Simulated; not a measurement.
# LaTaN2O: lattice vibrations and screening, part 3 of 4

This session takes LaTaN2O and sets out to relax the cell, tighten the relaxation for response calculations and get the zone-centre modes.

DFT PBEsol, scalar-relativistic, plane waves, PAW.

## (5) Linear response at Γ

File input.yaml:

```yaml
crystal:
  lattice:
    - [3.9259207753, -3.9865646852, -0.0121427647]
    - [3.9259207753, 3.9865646852, -0.0121427647]
    - [-3.9131623097, 0.0, 4.1353760186]
  atoms:
    - { symbol: La, position: [0.2536954287, 0.2536954287, 0.5074021994] }
    - { symbol: La, position: [0.7463045713, 0.7463045713, 0.4925978006] }
    - { symbol: Ta, position: [0.0, 0.5, 0.0] }
    - { symbol: Ta, position: [0.5, 0.0, 0.0] }
    - { symbol: "N", position: [0.2499888992, 0.7500111008, 0.5] }
    - { symbol: "N", position: [0.3136029773, 0.3136029773, 2.07664e-05] }
    - { symbol: "N", position: [0.7500111008, 0.2499888992, 0.5] }
    - { symbol: "N", position: [0.6863970227, 0.6863970227, 0.9999792336] }
    - { symbol: O, position: [0.8143583561, 0.1856416439, 0.0] }
    - { symbol: O, position: [0.1856416439, 0.8143583561, 0.0] }
basis:
  ecutwfc: 420
kpoints:
  mp_grid: { grid: [6, 6, 8] }
hamiltonian:
  xc: pbesol
scf:
  occupations: { method: fixed }
output:
  eigenvalues: true
phonons:
  method: dfpt
  dielectric: true
  rigid_motions: translations
  eigenvectors: true
```

Started as:

```bash
> dft run input.yaml --threads 4 --pin off --max-ram 10240MiB --backend cpu --events-out ev --progress --plain --runs-dir out
```

The program printed:

```text
Warning: RAYON_NUM_THREADS=4 ignored (pool sized by the plan → 4); use --threads N
Engine: dft, x86_64-unknown-linux-gnu
Pseudopotentials: kind: paw
Pseudopotential: La, paw, valence charge 11, recommended cutoff 420 eV (normal), La.paw
Pseudopotential: Ta, paw, valence charge 13, recommended cutoff 420 eV (normal), Ta.paw
Pseudopotential: N, paw, valence charge 5, recommended cutoff 420 eV (normal), N.paw
Pseudopotential: O, paw, valence charge 6, recommended cutoff 420 eV (normal), O.paw
Functional definition: PBEsol
  exchange = pbesol_x
  correlation = pbesol_c
Crystal: 10 atoms, lattice volume = 129.066 Å³
Basis set: ecut = 420 eV, 2549 PW (Γ), exchange–correlation on 80×80×80 points (8 copies of the dense FFT grid, shifted against one another)
Bands: 50, of which v1, the nominal top of the filled ones, is band 40 counted from 1 (39 counted from 0)
Symmetry: 4 space group operations
k-points: 148 of 288 (irreducible under 1 space group operation, time reversal used)
Non-local potential: La, projectors of the file, l = 0: 3, l = 1: 2, l = 2: 2, l = 3: 3
Non-local potential: Ta, projectors of the file, l = 0: 3, l = 1: 2, l = 2: 2, l = 3: 1
Non-local potential: N, projectors of the file, l = 0: 2, l = 1: 2, l = 2: 1
Non-local potential: O, projectors of the file, l = 0: 2, l = 1: 2, l = 2: 1
PAW form: soft (Blöchl's): semilocal exchange-correlation on the pseudo side does not see the compensation charge
PAW frozen core: La, regenerated for the run's functional, and the local potential with it (the file was generated under x = pbe(κ = 0.804, μ = 0.2195149727645171), c = pbe(β = 0.06672455060314922))
PAW frozen core: Ta, regenerated for the run's functional, and the local potential with it (the file was generated under x = pbe(κ = 0.804, μ = 0.2195149727645171), c = pbe(β = 0.06672455060314922))
PAW frozen core: N, regenerated for the run's functional, and the local potential with it (the file was generated under x = pbe(κ = 0.804, μ = 0.2195149727645171), c = pbe(β = 0.06672455060314922))
PAW frozen core: O, regenerated for the run's functional, and the local potential with it (the file was generated under x = pbe(κ = 0.804, μ = 0.2195149727645171), c = pbe(β = 0.06672455060314922))
PAW one-centre angular grid: La, 590 points (default); XC on 64 Gauss nodes
PAW one-centre angular grid: Ta, 590 points (default); XC on 64 Gauss nodes
PAW one-centre angular grid: N, 110 points (default); XC on 64 Gauss nodes
PAW one-centre angular grid: O, 110 points (default); XC on 64 Gauss nodes
Initial density: superposition of atomic densities (neutral atoms: chi_scale 0, normalization atom), corrected by the library's trained network
Initial wavefunctions: pseudopotential atomic-orbital guess
Functional: x = pbesol(κ = 0.804, μ = 0.12345679012345678), c = pbesol(β = 0.046)
SCF iter   1: F=—  HF=-34586.516748 eV  |F-HF|=—  |Δ(HF+E_count)|=         —  Δρ=1.41e-2  dr2=2.29e-1  ethr=1.77e-3  ⟨swp⟩=3.9  Hψ=25934  notcnv=0  defer=1101
preconditioner: auto → Resta (q_TF=auto, 2.519 Å⁻¹)  ε∞=6.4  [insulator: Δε(μ)=0.513 eV  Ē_g=10.857 eV  n_scr=26 (ndim 8)  ℏωp=25.3 eV  f_vac=0.000  ε∞_Penn≈6.4]
SCF iter   2: F=—  HF=-34586.467773 eV  |F-HF|=—  |Δ(HF+E_count)|=   4.90e-2  Δρ=3.75e-3  dr2=1.31e-2  ethr=2.86e-4  ⟨swp⟩=2.7  Hψ=13532  notcnv=0  defer=1169
SCF iter   3: F=—  HF=-34586.465572 eV  |F-HF|=—  |Δ(HF+E_count)|=   2.20e-3  Δρ=1.68e-3  dr2=2.51e-3  ethr=1.63e-5  ⟨swp⟩=3.0  Hψ=11623  notcnv=0  defer=1184
SCF iter   4: F=—  HF=-34586.465356 eV  |F-HF|=—  |Δ(HF+E_count)|=   2.16e-4  Δρ=2.50e-4  dr2=7.61e-5  ethr=3.13e-6  ⟨swp⟩=3.1  Hψ=12466  notcnv=0  defer=1184
SCF iter   5: F=—  HF=-34586.465364 eV  |F-HF|=—  |Δ(HF+E_count)|=   8.47e-6  Δρ=1.67e-4  dr2=3.33e-5  ethr=9.51e-8  ⟨swp⟩=2.0  Hψ=12146  notcnv=0  defer=1181
SCF iter   6: F=—  HF=-34586.465358 eV  |F-HF|=—  |Δ(HF+E_count)|=   5.67e-6  Δρ=3.31e-5  dr2=1.92e-6  ethr=4.16e-8  ⟨swp⟩=2.0  Hψ=9966  notcnv=0  defer=1139
SCF iter   7: F=—  HF=-34586.465358 eV  |F-HF|=—  |Δ(HF+E_count)|=   5.36e-8  Δρ=1.04e-5  dr2=1.36e-7  ethr=2.40e-9  ⟨swp⟩=2.0  Hψ=11076  notcnv=0  defer=1077
SCF iter   8: F=—  HF=-34586.465358 eV  |F-HF|=—  |Δ(HF+E_count)|=   4.82e-8  Δρ=4.76e-6  dr2=3.23e-8  ethr=1.70e-10  ⟨swp⟩=2.0  Hψ=10627  notcnv=0  defer=1075
SCF iter   9: F=—  HF=-34586.465358 eV  |F-HF|=—  |Δ(HF+E_count)|=   1.72e-9  Δρ=2.02e-6  dr2=6.11e-9  ethr=4.03e-11  ⟨swp⟩=2.0  Hψ=9939  notcnv=0  defer=1076
SCF iter  10: F=—  HF=-34586.465358 eV  |F-HF|=—  |Δ(HF+E_count)|=  6.04e-10  Δρ=3.99e-7  dr2=2.29e-10  ethr=7.63e-12  ⟨swp⟩=2.0  Hψ=9921  notcnv=0  defer=1076
SCF iter  11: F=-34586.465358 eV  HF=-34586.465358 eV  |F-HF|=0.00e0  |Δ(HF+E_count)|=  5.82e-11  Δρ=9.75e-8  dr2=1.34e-11  ethr=1.00e-12  ⟨swp⟩=19.2  Hψ=52957  notcnv=0
SCF 1 converged in 11 iterations: F = -34586.465358 eV  dr2 = 1.34e-11
NSCF: frozen V_eff on 3 k-points
DFPT response loops at Γ: preconditioner auto → Resta (q_TF=auto, 2.519 Å⁻¹)  ε∞=9.9 (no band partly filled); β = 1.00, the filter's whole step (`scf.mixing.beta` (0.50) is not read by the response loops at its default; to damp them type it under 1.00, their step now; it binds the ground state too); Broyden in place of MSR1
── the response to a field inside a basis, on 10×10×12 k-points: an SCF that follows is theirs, and a resumed run solves both again ──
Bands: 41, of which v1, the nominal top of the filled ones, is band 40 counted from 1 (39 counted from 0)
k-points: 330 of 1200
Initial density: handed on by an earlier stage of this run
Initial wavefunctions: pseudopotential atomic-orbital guess (no wavefunctions were taken with the density)
Eigensolver: Dense (330 Hₖ)
SCF iter   1: F=—  HF=-34586.341223 eV  |F-HF|=—  |Δ(HF+E_count)|=         —  Δρ=4.56e-4  dr2=7.82e-5  ethr=1.00e-1
preconditioner: auto → Resta (q_TF=auto, 2.519 Å⁻¹)  ε∞=7.9  [insulator: Δε(μ)=0.696 eV  Ē_g=9.669 eV  n_scr=26 (ndim 8)  ℏωp=25.3 eV  f_vac=0.000  ε∞_Penn≈7.9]
SCF iter   2: F=—  HF=-34586.341260 eV  |F-HF|=—  |Δ(HF+E_count)|=   3.78e-5  Δρ=2.45e-4  dr2=3.06e-5  ethr=9.78e-8
SCF iter   3: F=—  HF=-34586.341281 eV  |F-HF|=—  |Δ(HF+E_count)|=   2.02e-5  Δρ=1.11e-4  dr2=9.49e-6  ethr=3.83e-8
SCF iter   4: F=—  HF=-34586.341279 eV  |F-HF|=—  |Δ(HF+E_count)|=   1.30e-6  Δρ=1.41e-5  dr2=1.44e-7  ethr=1.19e-8
SCF iter   5: F=-34586.341279 eV  HF=-34586.341279 eV  |F-HF|=1.22e-9  |Δ(HF+E_count)|=   1.01e-7  Δρ=2.84e-6  dr2=1.17e-8  ethr=1.80e-10
SCF 1 converged in 5 iterations: F = -34586.341279 eV  dr2 = 1.17e-8
DFPT response loops at Γ: preconditioner auto → Resta (q_TF=auto, 2.519 Å⁻¹)  ε∞=9.3 (no band partly filled); β = 1.00, the filter's whole step (`scf.mixing.beta` (0.50) is not read by the response loops at its default; to damp them type it under 1.00, their step now; it binds the ground state too); Broyden in place of MSR1
WARN: field response: ε∞ stands inside a basis, on 10×10×12 points; the force constants stand on the 6×6×8 k-mesh, whose period is 12.49 times the interband length at k = (-0.5000, -0.5000, -0.5000), direct gap 0.833 eV, under 14: take them and everything formed from them as unconverged, and compare with a denser kpoints.mp_grid
SCF converged after 11 iterations
Free energy (F): -34586.465358 eV
Harris-Foulkes:  -34586.465358 eV  (|F-HF|=0.00e0)
Internal energy: -34586.465358 eV  (E = F + TS)
E sigma→0 (E₀):  -34586.465358 eV
Fermi energy:    14.080911 eV
--- Per-component energies (eV) ---
  E_band       = -169.825731
  E_kinetic    = 1986.553839
  E_local      = -3157.755712  (includes V_loc(G=0)·N_el)
  E_nonlocal   = 509.663666
  E_hartree    = 1099.447611
  E_xc         = -1097.254282
  E_vxc        = -1196.771201  (∫ρ·V_xc dr)
  E_paw        = -27998.596938  (= ΣΔE_a)
  E_vpaw       = -510.417076  (= ΣTr[D̂ρ^β])
  E_aug_tail   = 0.005614  (compensation charges beyond the density's cutoff)
  E_ewald      = -5929.478438
  E_core_change = 0.949283  (= ΣΔE_core)
  E_smearing   = -0.000000  (= −TS)
  E_closure    = 0.000000  (closes the sum)
  Σ components = -34586.465358   (vs F -34586.465358, Δ=0.00e0)
--- Band table (eV; the first three rows and the last of 148) ---
  k-point 0: bands = ["-53.9540", "-53.9525", "-20.8260", "-20.7262", "-20.4998", "-20.4918", "-20.4627", "-20.4574", "-17.3591", "-17.2263", "-5.3352", "-4.1607", "-1.8157", "-1.5863", "-1.5151", "-1.1563", "-1.1202", "-0.9126", "0.3330", "1.2718", "1.6719", "2.0466", "6.9912", "8.6981", "8.7557", "8.9688", "9.3262", "9.8997", "10.1440", "10.3388", "10.4099", "11.7309", "12.1770", "12.2446", "12.4730", "12.8297", "13.2054", "13.5381", "13.5721", "14.0809", "14.8670", "15.0449", "15.1228", "15.8390", "17.1072", "17.3538", "17.3672", "17.4028", "17.5120", "17.6590"]
  k-point 1: bands = ["-53.9539", "-53.9525", "-20.8265", "-20.7259", "-20.5003", "-20.4863", "-20.4695", "-20.4570", "-17.3502", "-17.2321", "-5.3609", "-4.1937", "-1.9466", "-1.5784", "-1.5187", "-1.0774", "-0.9680", "-0.9080", "0.4650", "1.3526", "1.4291", "2.1301", "7.0137", "8.5287", "8.8997", "8.9328", "9.5971", "9.8410", "10.0336", "10.3048", "10.3522", "11.8442", "11.8727", "12.0746", "12.2752", "12.5526", "13.2841", "13.4453", "13.4750", "13.6792", "15.0671", "15.2584", "15.3400", "15.9895", "17.1417", "17.3481", "17.3721", "17.4299", "17.5379", "17.6598"]
  k-point 2: bands = ["-53.9539", "-53.9526", "-20.8277", "-20.7251", "-20.5013", "-20.4858", "-20.4730", "-20.4561", "-17.3288", "-17.2461", "-5.4383", "-4.2682", "-2.0085", "-1.6981", "-1.3525", "-1.0039", "-0.9039", "-0.7978", "0.8400", "0.9284", "1.5719", "2.3333", "7.0375", "8.0653", "8.7404", "9.0505", "9.7273", "9.7335", "10.0844", "10.3334", "10.7510", "10.9317", "11.7148", "11.7369", "12.0873", "12.6030", "12.7062", "12.9238", "13.2456", "13.6760", "15.1234", "16.0017", "16.0881", "16.4051", "17.2613", "17.3689", "17.3892", "17.4833", "17.6113", "17.6201"]
  k-point 147: bands = ["-53.9533", "-53.9531", "-20.8412", "-20.7180", "-20.5096", "-20.4976", "-20.4577", "-20.4509", "-17.2917", "-17.2713", "-5.1568", "-4.4310", "-2.5992", "-1.9523", "-1.6913", "-1.0906", "-0.8776", "-0.8176", "0.9972", "1.8602", "2.6071", "2.8723", "6.8787", "8.3578", "8.6028", "9.1364", "9.5860", "9.5908", "9.7602", "10.1164", "10.1761", "10.2064", "10.8397", "10.8836", "11.1795", "11.3178", "11.7705", "13.8234", "13.8726", "13.9358", "14.7689", "16.6134", "16.7597", "17.1906", "17.1954", "17.3185", "17.4692", "17.6001", "17.6026", "17.6029"]
--- Phonons (Γ-DFPT): 15 representative perturbations + reference, on 148 of 288 k-points (Σ response iterations 58) ---
  k mesh reduced under 1 symmetry operation, with k and −k counted as one. Each operation leaves every solved perturbation unchanged. A smaller set is not considered because the run solves the response to a homogeneous field
  ASR residual: 7.041e-5 → 0.000e0 eV/Å²; symmetrization residual: 4.905e-6 eV/Å²
  ASR residual per site (eV/Å²): 3.30e-5 3.30e-5 2.38e-5 2.38e-5 6.66e-5 3.71e-5 6.66e-5 3.71e-5 7.04e-5 7.04e-5
  Γ frequencies (cm⁻¹): -188.48 -83.98 -63.42 -43.33 0.00 0.00 0.00 87.53 130.76 135.33 142.17 148.58 155.69 180.15 222.35 224.66 226.57 268.04 274.17 322.85 337.33 429.78 467.37 487.76 553.88 571.01 596.13 602.36 623.87 899.60
  ε∞ (high-frequency dielectric tensor):
        8.435992     0.000000     0.016056
        0.000000    14.297688    -0.000000
        0.016056    -0.000000    13.646180
  softest optical mode at Γ: -188.48 cm⁻¹; the repairs (sum rule, projections) moved no ω² at Γ by more than (2.06 cm⁻¹)²
  Born effective charges Z* (e; rows j = field, columns β = displacement):
    site 0:
         4.55857    0.00000   -0.00091
         0.00000    3.76878   -0.00000
        -0.00128   -0.00000    4.37179
    site 1:
         4.55857    0.00000   -0.00091
         0.00000    3.76878   -0.00000
        -0.00128   -0.00000    4.37179
    site 2:
         6.63106    0.14284    0.01297
        -1.50552   11.35469    0.00274
         0.01118   -0.00078   10.74650
    site 3:
         6.63106   -0.14284    0.01297
         1.50552   11.35469   -0.00274
         0.01118    0.00078   10.74650
    site 4:
        -3.00373   -0.00000   -0.01436
        -0.00000   -4.19339    0.00000
        -0.01423    0.00000   -7.86798
    site 5:
        -2.84573    0.00000   -0.00523
         0.00000   -8.46384    0.00000
        -0.00315    0.00000   -4.20544
    site 6:
        -3.00373   -0.00000   -0.01436
        -0.00000   -4.19339    0.00000
        -0.01423    0.00000   -7.86798
    site 7:
        -2.84573    0.00000   -0.00523
         0.00000   -8.46384    0.00000
        -0.00315    0.00000   -4.20544
    site 8:
        -5.34017    0.00000    0.00754
         0.00000   -2.46624    0.00000
         0.00749    0.00000   -3.04486
    site 9:
        -5.34017    0.00000    0.00754
         0.00000   -2.46624    0.00000
         0.00749    0.00000   -3.04486
  Z* charge neutrality: 1.780e-2 e pre-enforcement
  solved inside a basis spanned on kpoints, on 10×10×12 k-points, its susceptibility summed on 12×12×14: ε∞ is read to err by 8.3e-2, Z* by 6.5e-2 e (field_mesh: kpoints solves on kpoints); Z* is corrected for what the basis lacks
  optical modes at Γ without the LO–TO term, one row a degenerate level:
      ω (cm⁻¹)  modes    IR ((D/Å)²/amu)
       -188.48      1           268.5641
        -83.98      1            88.4872
        -63.42      1           175.1715
        -43.33      1             0.0000
         87.53      1             0.0000
        130.76      1             5.2622
        135.33      1             7.9473
        142.17      1             0.0000
        148.58      1             0.0000
        155.69      1             0.0000
        180.15      1            86.1763
        222.35      1             0.1822
        224.66      1             3.2380
        226.57      1             0.0000
        268.04      1            34.5015
        274.17      1             6.8659
        322.85      1             0.0000
        337.33      1             7.7231
        429.78      1             0.0000
        467.37      1             0.0000
        487.76      1             0.0000
        553.88      1            65.6948
        571.01      1            25.6466
        596.13      1            55.6531
        602.36      1             0.0000
        623.87      1             0.0000
        899.60      1             0.0000
  optical modes at Γ + LO–TO along q̂ = [1.0000, 0.0000, 0.0000]:
      ω (cm⁻¹)  modes    IR ((D/Å)²/amu)
       -188.48      1           268.5641
        -63.42      1           175.1716
        -43.33      1             0.0000
         87.53      1             0.0000
        124.11      1             0.2317
        130.76      1             5.2622
        142.17      1             0.0000
        148.58      1             0.0000
        155.69      1             0.0000
        180.15      1            86.1671
        213.72      1             2.4663
        223.45      1             0.2995
        224.66      1             3.2380
        226.57      1             0.0000
        274.17      1             6.8659
        322.85      1             0.0000
        337.33      1             7.7228
        429.78      1             0.0000
        452.35      1            44.1124
        467.37      1             0.0000
        487.76      1             0.0000
        553.88      1            65.6948
        596.13      1            55.6520
        602.36      1             0.0000
        623.87      1             0.0000
        670.86      1           109.6652
        899.60      1             0.0000
  optical modes at Γ + LO–TO along q̂ = [0.0000, 1.0000, 0.0000]:
      ω (cm⁻¹)  modes    IR ((D/Å)²/amu)
        -83.98      1            88.4872
        -63.42      1           175.1715
        -43.33      1             0.0000
         87.53      1             0.0000
        125.55      1             0.2452
        135.33      1             7.9473
        142.17      1             0.0000
        148.58      1             0.0000
        155.69      1             0.0000
        180.15      1            86.1763
        220.97      1             0.5982
        222.35      1             0.1822
        226.57      1             0.0000
        266.39      1             1.7689
        268.04      1            34.5015
        322.85      1             0.0000
        337.33      1             7.7231
        422.69      1            68.7029
        429.78      1             0.0000
        467.37      1             0.0000
        487.76      1             0.0000
        571.01      1            25.6466
        596.13      1            55.6531
        602.36      1             0.0000
        623.87      1             0.0000
        709.83      1           278.3097
        899.60      1             0.0000
  optical modes at Γ + LO–TO along q̂ = [0.0000, 0.0000, 1.0000]:
      ω (cm⁻¹)  modes    IR ((D/Å)²/amu)
       -188.48      1           268.5641
        -83.98      1            88.4862
        -43.33      1             0.0000
         87.53      1             0.0000
        130.76      1             5.2622
        135.33      1             7.9461
        138.42      1             0.8380
        142.17      1             0.0000
        148.58      1             0.0000
        155.69      1             0.0000
        222.35      1             0.1822
        224.66      1             3.2380
        226.57      1             0.0000
        268.04      1            34.5017
        274.17      1             6.8659
        322.85      1             0.0000
        330.20      1             1.8409
        429.78      1             0.0000
        467.37      1             0.0000
        477.56      1            71.5551
        487.76      1             0.0000
        553.88      1            65.6948
        571.01      1            25.6467
        602.36      1             0.0000
        623.87      1             0.0000
        731.14      1           250.4918
        899.60      1             0.0000
```

Run time: 17 min. Hardware: 4 threads of Intel Xeon at 2.70GHz, shared host; peak memory 4.3 GiB.

The optical modes at Γ, the three translations left out and without the macroscopic field of LO modes (i: imaginary):

```tsv
cm⁻¹	THz	modes	IR intensity ((D/Å)²/amu)
188i	5.65i	1	268.56
84i	2.52i	1	88.49
63i	1.90i	1	175.17
43i	1.30i	1	0.00
88	2.62	1	0.00
131	3.92	1	5.26
135	4.06	1	7.95
142	4.26	1	0.00
149	4.45	1	0.00
156	4.67	1	0.00
180	5.40	1	86.18
222	6.67	1	0.18
225	6.74	1	3.24
227	6.79	1	0.00
268	8.04	1	34.50
274	8.22	1	6.87
323	9.68	1	0.00
337	10.11	1	7.72
430	12.88	1	0.00
467	14.01	1	0.00
488	14.62	1	0.00
554	16.60	1	65.69
571	17.12	1	25.65
596	17.87	1	55.65
602	18.06	1	0.00
624	18.70	1	0.00
900	26.97	1	0.00
```

Displacements in the most unstable mode (188i cm⁻¹), eigenvector over the root of the mass, scaled so that the longest move is 1.

```tsv
atom	x	y	z
La1	0.00	0.00	0.00
La2	0.00	0.00	0.00
Ta3	-0.08	0.17	0.00
Ta4	0.08	0.17	0.00
N5	0.00	-1.00	0.00
N6	0.00	-0.70	0.00
N7	0.00	-1.00	0.00
N8	0.00	-0.70	0.00
O9	0.00	-0.41	0.00
O10	0.00	-0.41	0.00
```

Displacements in the highest mode (900 cm⁻¹), eigenvector over the root of the mass, scaled so that the longest move is 1.

```tsv
atom	x	y	z
La1	0.00	0.00	0.00
La2	0.00	0.00	0.00
Ta3	0.00	0.00	0.00
Ta4	0.00	0.00	0.00
N5	0.00	0.00	-1.00
N6	0.00	0.93	0.00
N7	0.00	0.00	1.00
N8	0.00	-0.93	0.00
O9	0.58	0.00	0.00
O10	-0.58	0.00	0.00
```

Born effective charges (e), diagonal parts, one row a distinct site:

```tsv
atom	Z*xx	Z*yy	Z*zz	mean
La1	4.56	3.77	4.37	4.23
Ta3	6.63	11.35	10.75	9.58
N5	-3.00	-4.19	-7.87	-5.02
N6	-2.85	-8.46	-4.21	-5.17
O9	-5.34	-2.47	-3.04	-3.62
```

[end of part 3 of 4]
